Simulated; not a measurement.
# Nb2SnTe3: what a guessed cell relaxes into, part 3 of 3

Aim: relax a trial structure of Nb2SnTe3 and see where it ends.

DFT PBE, scalar-relativistic, plane waves, PAW.

### 5 Relaxing again on a mesh for the new cell

Input file input.yaml:

```yaml
crystal:
  lattice:
    - [4.2607979596, 0.0, 0.0]
    - [0.0, 4.2607979596, 0.0]
    - [0.0, 0.0, 8.0016998164]
  atoms:
    - { symbol: Nb, position: [0.0, 0.5, 0.7471019727], spin: 0.73 }
    - { symbol: Nb, position: [0.5, 0.0, 0.2528980273], spin: 0.73 }
    - { symbol: Sn, position: [0.0, 0.0, 0.0] }
    - { symbol: Te, position: [0.5, 0.5, 0.0] }
    - { symbol: Te, position: [0.0, 0.5, 0.3734968021] }
    - { symbol: Te, position: [0.5, 0.0, 0.6265031979] }
basis:
  ecutwfc: 420
kpoints:
  mp_grid: { grid: [10, 10, 6] }
hamiltonian:
  xc: pbe
scf:
  occupations: { method: gaussian, width: 0.1 }
output:
  forces: true
  stress: true
  eigenvalues: true
  populations: true
magnetization:
  spin_polarized: true
relax:
  adjacent_minimum: "off"
  f_tol: 0.01
  max_steps: 80
  cell: { stress_tol: 0.05 }
```

Run with:

```sh
> dft run input.yaml --threads 1 --pin off --max-ram 2560MiB --backend cpu --events-out ev --progress --plain --runs-dir out
```

The log of the run:

```text
Warning: RAYON_NUM_THREADS=1 ignored (pool sized by the plan → 1); use --threads N
Engine: dft, aarch64-unknown-linux-gnu
Pseudopotentials: kind: paw
Pseudopotential: Nb, paw, valence charge 13, recommended cutoff 420 eV (normal), Nb.paw
Pseudopotential: Sn, paw, valence charge 14, recommended cutoff 420 eV (normal), Sn.paw
Pseudopotential: Te, paw, valence charge 16, recommended cutoff 420 eV (normal), Te.paw
Functional definition: PBE
  parameter kappa = 0.804
  parameter beta = 0.06672455060314922
  exchange = pbe_x(kappa = kappa, mu = beta*pi^2/3)
  correlation = pbe_c(beta = beta)
Crystal: 6 atoms, lattice volume = 145.266 Å³
Basis set: ecut = 420 eV, 2811 PW (Γ), exchange–correlation on 60×60×108 points (8 copies of the dense FFT grid, shifted against one another)
Bands: 54, of which v1, the nominal top of the filled ones, is band 44 counted from 1 (43 counted from 0)
Symmetry: 8 space group operations
Space group: P-4m2 (ITA 115), of the structure as read, at distance tolerance 5.3e-5 Å
Magnetic group: BNS 115.283 (UNI 943), of the structure as read, at distance tolerance 5.3e-5 Å
k-points: 84 of 600 (time reversal used)
Non-local potential: Nb, projectors of the file, l = 0: 3, l = 1: 2, l = 2: 2, l = 3: 1
Non-local potential: Sn, projectors of the file, l = 0: 2, l = 1: 2, l = 2: 2, l = 3: 2
Non-local potential: Te, projectors of the file, l = 0: 2, l = 1: 2, l = 2: 2, l = 3: 2
PAW form: soft (Blöchl's): semilocal exchange-correlation on the pseudo side does not see the compensation charge
PAW one-centre angular grid: Nb, 590 points (default); XC on 64 Gauss nodes
PAW one-centre angular grid: Sn, 590 points (default); XC on 64 Gauss nodes
PAW one-centre angular grid: Te, 590 points (default); XC on 64 Gauss nodes
Initial density: superposition of atomic densities (chi_scale 0.1, normalization cell)
Starting moments: Σ|m| = 1.46 μB on 2 of 6 sites
Initial wavefunctions: pseudopotential atomic-orbital guess
Functional: x = pbe(κ = 0.804, μ = 0.2195149727645171), c = pbe(β = 0.06672455060314922)
SCF iter   1: F=—  HF=-36068.678730 eV  |F-HF|=—  |Δ(HF+E_count)|=         —  Δρ=2.19e-2 (↑2.19e-2 ↓1.95e-2)  dr2=4.13e0  dr2_m=1.08e-2  M=1.173 μB ∫|m|=1.285 μB  β_m=0.30  ethr=3.10e-3  ⟨swp⟩=6.8  Hψ=37102  notcnv=0
Mixer restart at iter 1: flushing history
preconditioner: auto → Kerker (q_TF=auto, 2.510 Å⁻¹)  [metal: Δε(μ)=0.007 eV  Ē_g=6.988 eV  σ=0.100 eV  W_gap=0.04  n_scr=38 (ndim 8)  ℏωp=17.4 eV  f_vac=0.000  D(μ)=6.40/eV (n_scr^D=54)]
spin=Collinear: Kerker preconditioning applied to the charge; magnetization (m = ρ↑ − ρ↓) channel mixes plain (no charge-response kernel on spin).
SCF iter   2: F=—  HF=-36068.599701 eV  |F-HF|=—  |Δ(HF+E_count)|=   7.90e-2  Δρ=1.61e-2 (↑1.61e-2 ↓1.48e-2)  dr2=2.25e0  dr2_m=6.05e-3  M=1.155 μB ∫|m|=1.273 μB  β_m=0.65  ethr=3.10e-3  ⟨swp⟩=2.0  Hψ=11684  notcnv=0  defer=421
SCF iter   3: F=—  HF=-36068.213395 eV  |F-HF|=—  |Δ(HF+E_count)|=   3.86e-1  Δρ=4.13e-3 (↑4.13e-3 ↓3.28e-3)  dr2=9.90e-2  dr2_m=1.59e-3  M=1.141 μB ∫|m|=1.266 μB  β_m=0.82  ethr=2.55e-3  ⟨swp⟩=3.0  Hψ=15865  notcnv=0  defer=442
SCF iter   4: F=—  HF=-36068.290442 eV  |F-HF|=—  |Δ(HF+E_count)|=         —  Δρ=2.08e-3 (↑2.08e-3 ↓2.02e-3)  dr2=1.42e-2  dr2_m=3.46e-3  M=1.327 μB ∫|m|=1.449 μB  β_m=0.82  ethr=1.12e-4  ⟨swp⟩=2.2  Hψ=19278  notcnv=0  defer=409
Mixer restart at iter 4: flushing history
SCF iter   5: F=—  HF=-36068.290590 eV  |F-HF|=—  |Δ(HF+E_count)|=   1.48e-4  Δρ=1.60e-3 (↑1.60e-3 ↓1.37e-3)  dr2=3.23e-3  dr2_m=2.45e-3  M=1.435 μB ∫|m|=1.572 μB  β_m=0.80  ethr=1.61e-5  ⟨swp⟩=2.0  Hψ=11677  notcnv=0  defer=408
SCF iter   6: F=—  HF=-36068.292157 eV  |F-HF|=—  |Δ(HF+E_count)|=   1.57e-3  Δρ=8.30e-4 (↑8.30e-4 ↓6.71e-4)  dr2=3.44e-4  dr2_m=7.04e-4  M=1.570 μB ∫|m|=1.733 μB  β_m=0.96  ethr=3.67e-6  ⟨swp⟩=2.0  Hψ=15137  notcnv=0  defer=408
SCF iter   7: F=—  HF=-36068.292548 eV  |F-HF|=—  |Δ(HF+E_count)|=   3.92e-4  Δρ=1.27e-4 (↑1.27e-4 ↓1.26e-4)  dr2=5.90e-5  dr2_m=1.18e-5  M=1.660 μB ∫|m|=1.849 μB  β_m=0.98  ethr=3.91e-7  ⟨swp⟩=2.3  Hψ=16798  notcnv=0  defer=408
SCF iter   8: F=—  HF=-36068.292558 eV  |F-HF|=—  |Δ(HF+E_count)|=   9.23e-6  Δρ=6.92e-5 (↑6.92e-5 ↓6.49e-5)  dr2=3.42e-6  dr2_m=5.35e-6  M=1.664 μB ∫|m|=1.856 μB  β_m=0.99  ethr=6.70e-8  ⟨swp⟩=2.0  Hψ=15362  notcnv=0  defer=408
SCF iter   9: F=—  HF=-36068.292560 eV  |F-HF|=—  |Δ(HF+E_count)|=   2.44e-6  Δρ=2.22e-5 (↑2.22e-5 ↓1.59e-5)  dr2=1.03e-6  dr2_m=3.81e-7  M=1.671 μB ∫|m|=1.865 μB  β_m=0.99  ethr=3.89e-9  ⟨swp⟩=2.0  Hψ=16638  notcnv=0  defer=408
SCF iter  10: F=—  HF=-36068.292560 eV  |F-HF|=—  |Δ(HF+E_count)|=   1.80e-7  Δρ=4.79e-6 (↑4.79e-6 ↓3.89e-6)  dr2=2.33e-7  dr2_m=3.02e-9  M=1.673 μB ∫|m|=1.867 μB  β_m=1.00  ethr=1.17e-9  ⟨swp⟩=2.0  Hψ=15976  notcnv=0  defer=408
SCF iter  11: F=—  HF=-36068.292560 eV  |F-HF|=—  |Δ(HF+E_count)|=   1.71e-8  Δρ=2.95e-6 (↑1.57e-6 ↓2.95e-6)  dr2=5.61e-8  dr2_m=1.95e-9  M=1.672 μB ∫|m|=1.867 μB  β_m=0.94  ethr=2.65e-10  ⟨swp⟩=2.0  Hψ=12381  notcnv=0  defer=408
SCF iter  12: F=—  HF=-36068.292560 eV  |F-HF|=—  |Δ(HF+E_count)|=   7.81e-9  Δρ=1.00e-6 (↑1.00e-6 ↓8.67e-7)  dr2=1.30e-8  dr2_m=1.07e-10  M=1.673 μB ∫|m|=1.868 μB  β_m=0.97  ethr=6.37e-11  ⟨swp⟩=2.0  Hψ=12010  notcnv=0  defer=408
```

It took 4.2 min on 1 thread of Arm Neoverse V1, shared host.

It was stopped at the time limit.

### 6 Summary of results

This closing draws on all 3 parts. Changes of volume or cell count from the first structure of part 1.

| quantity | value |
| --- | --- |
| symmetry at the end (tolerance 0.05 Å) | space group P-4m2 (No. 115) |
| conventional cell | a = 4.261 Å, b = 4.261 Å, c = 8.002 Å, α = 90.00°, β = 90.00°, γ = 90.00° |
| volume | 24.21 Å³/atom |
| energy over the elements, grey Sn | +0.06 eV/atom |
| gap on the mesh | none (metal) |
| total moment | 1.66 μB/cell |

The space group P-4m2 (No. 115) is kept, and the volume per atom shrinks by 4.2 % from the first guess. With a positive formation energy it can't be a ground state. No finished test with a distortion of lower symmetry is shown, so the end may be a saddle point. The runs treat Te without spin-orbit coupling. Other magnetic orders were not searched.
